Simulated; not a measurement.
# AlGaH (quartet): trial inputs and their diagnosis at scale of all distances = 1.989

4 inputs are run for AlGaH (quartet) as typed; the log has to tell whether the result can be used and what must change.

The runs use an electronic-structure code, Gaussian basis; the settings change from run to run.

12 further runs of the same task are left out: 9 that didn't finish, 3 set aside as unsound or not needed.

## (1) The system

The geometry derives from a PBE0/def2-TZVP stationary point (not a proven minimum). All distances are scaled together. No spin-orbit coupling is included. 

3 atoms, charge 0, spin multiplicity 4.

Atoms are counted from 1 here; the program's logs count them from 0.

No contacts short enough for the rule that draws bonds.

## (2) Try 1

The input, in.yaml:

```yaml
crystal:
  periodic: [false, false, false]
  atoms:
    - {symbol: Al, position_ang: [0.000000, 0.000000, 4.094356]}
    - {symbol: Ga, position_ang: [0.000000, 0.000000, -0.497051]}
    - {symbol: H, position_ang: [0.000000, 0.000000, -3.597305]}
basis:
  gaussian: {orbitals: 6-31G}
correlation: {active_space: {window: {electrons: 5, orbitals: 5}}}
magnetization: {spin_polarized: true, initial_magnetization: 3}
```

On the command line:

```sh
$ dft run in.yaml --threads 1 --pin off --events-out ev --progress --plain --max-ram 2393MiB
```

What it wrote:

```text
Error: invalid value for `correlation.active_space`: it starts from restricted Hartree–Fock orbitals; set hamiltonian.xc: hf without magnetization.spin_polarized
```

Wall time 0.03 s (1 thread of Arm Neoverse V2, shared host).

**Diagnosis.** The run was refused. An active space is asked on unrestricted orbitals. Cure: drop spin_polarized: true.

## (3) Try 2

The input, in.yaml:

```yaml
crystal:
  periodic: [false, false, false]
  atoms:
    - {symbol: Al, position_ang: [0.000000, 0.000000, 4.094356]}
    - {symbol: Ga, position_ang: [0.000000, 0.000000, -0.497051]}
    - {symbol: H, position_ang: [0.000000, 0.000000, -3.597305]}
basis:
  gaussian: {orbitals: 6-31G}
magnetization: {spin_polarized: false, initial_magnetization: 3}
correlation: {method: ccsd_t, frozen_orbitals: {Al: 0}}
accuracy: high
```

The command is unchanged.

What it wrote:

```text
Functional definition: HF
  name "HF"
  cite "Fock, Z. Phys. 61, 126 (1930) doi:10.1007/BF01340294"
  parent pbe
  exchange = exact_x
  correlation = 0
Error: "frozen_orbitals" has no count for Ga
```

Wall time 0.03 s (1 thread of Arm Neoverse V2, shared host).

**Diagnosis.** The run was refused. The frozen-orbital counts are incomplete or too large. Fix: leave frozen_orbitals out, or give each element a count that its core has.

## (4) Try 3

The input, in.yaml:

```yaml
crystal:
  periodic: [false, false, false]
  atoms:
    - {symbol: Al, position_ang: [0.000000, 0.000000, 4.094356]}
    - {symbol: Ga, position_ang: [0.000000, 0.000000, -0.497051]}
    - {symbol: H, position_ang: [0.000000, 0.000000, -3.597305]}
basis:
  gaussian: {orbitals: STO-3G, fitting: {mean_field: def2-universal-jkfit}}
correlation: {method: fic_mrcisd_q, electrons: valence, active_space: {window: {electrons: 5, orbitals: 5}}}
accuracy: high
magnetization: {spin_polarized: true, initial_magnetization: 3}
```

Same command.

What it wrote:

```text
Error: invalid value for `correlation.active_space`: it starts from restricted Hartree–Fock orbitals; set hamiltonian.xc: hf without magnetization.spin_polarized
```

It took 0.03 s on 1 thread of Arm Neoverse V2, shared host.

Diagnosis: The run was refused. An active space is asked on unrestricted orbitals. Cure: drop spin_polarized: true.

## (5) Try 4

The input, in.yaml:

```yaml
crystal:
  periodic: [false, false, false]
  atoms:
    - {symbol: Al, position_ang: [0.000000, 0.000000, 4.094356]}
    - {symbol: Ga, position_ang: [0.000000, 0.000000, -0.497051]}
    - {symbol: H, position_ang: [0.000000, 0.000000, -3.597305]}
basis:
  gaussian: {orbitals: 6-31G}
magnetization: {spin_polarized: false, initial_magnetization: 3}
hamiltonian: {pseudopotentials: {relativity: none}}
correlation: {method: full_ci, electrons: valence}
output: {forces: true}
```

Launched as before.

What it wrote:

```text
Error: YAML parse error: error: line 11 column 23: unknown variant `full_ci`, expected one of mp2, rpa, ccsd, ccsd_t, bccd, bccd_t, ccsdt, ccsdt_q, ccsdt_q_b, ccsdtq, fci, sc_nevpt2, fic_nevpt4_sd, fic_mrcisd_q, fic_mrcisd_q_relaxed
  --> <input>:11:23
   |
 9 | magnetization: {spin_polarized: false, initial_magnetization: 3}
10 | hamiltonian: {pseudopotentials: {relativity: none}}
11 | correlation: {method: full_ci, electrons: valence}
   |                       ^ unknown variant `full_ci`, expected one of mp2, rpa, ccsd, ccsd_t, bccd, bccd_t, ccsdt, ccsdt_q, ccsdt_q_b, ccsdtq, fci, sc_nevpt2, fic_nevpt4_sd, fic_mrcisd_q, fic_mrcisd_q_relaxed
12 | output: {forces: true}
   |
```

Wall time 0.03 s (1 thread of Arm Neoverse V2, shared host).

What is wrong: The run was refused. The method's name isn't one that the program knows. Fix: name one from the list in the message.

## (6) Summary

| try | level | ended | cause | time |
| --- | --- | --- | --- | --- |
| 1 | CASSCF(5,5)/6-31G | refused | an active space is asked on unrestricted orbitals | 0.03 s |
| 2 | CCSD(T) on ROHF/6-31G | refused | the frozen-orbital counts are incomplete or too large | 0.03 s |
| 3 | MRCISD+Q(5,5)/STO-3G | refused | an active space is asked on unrestricted orbitals | 0.03 s |
| 4 | 'full_ci'/6-31G | refused | the method's name isn't one that the program knows | 0.03 s |

4 refused.
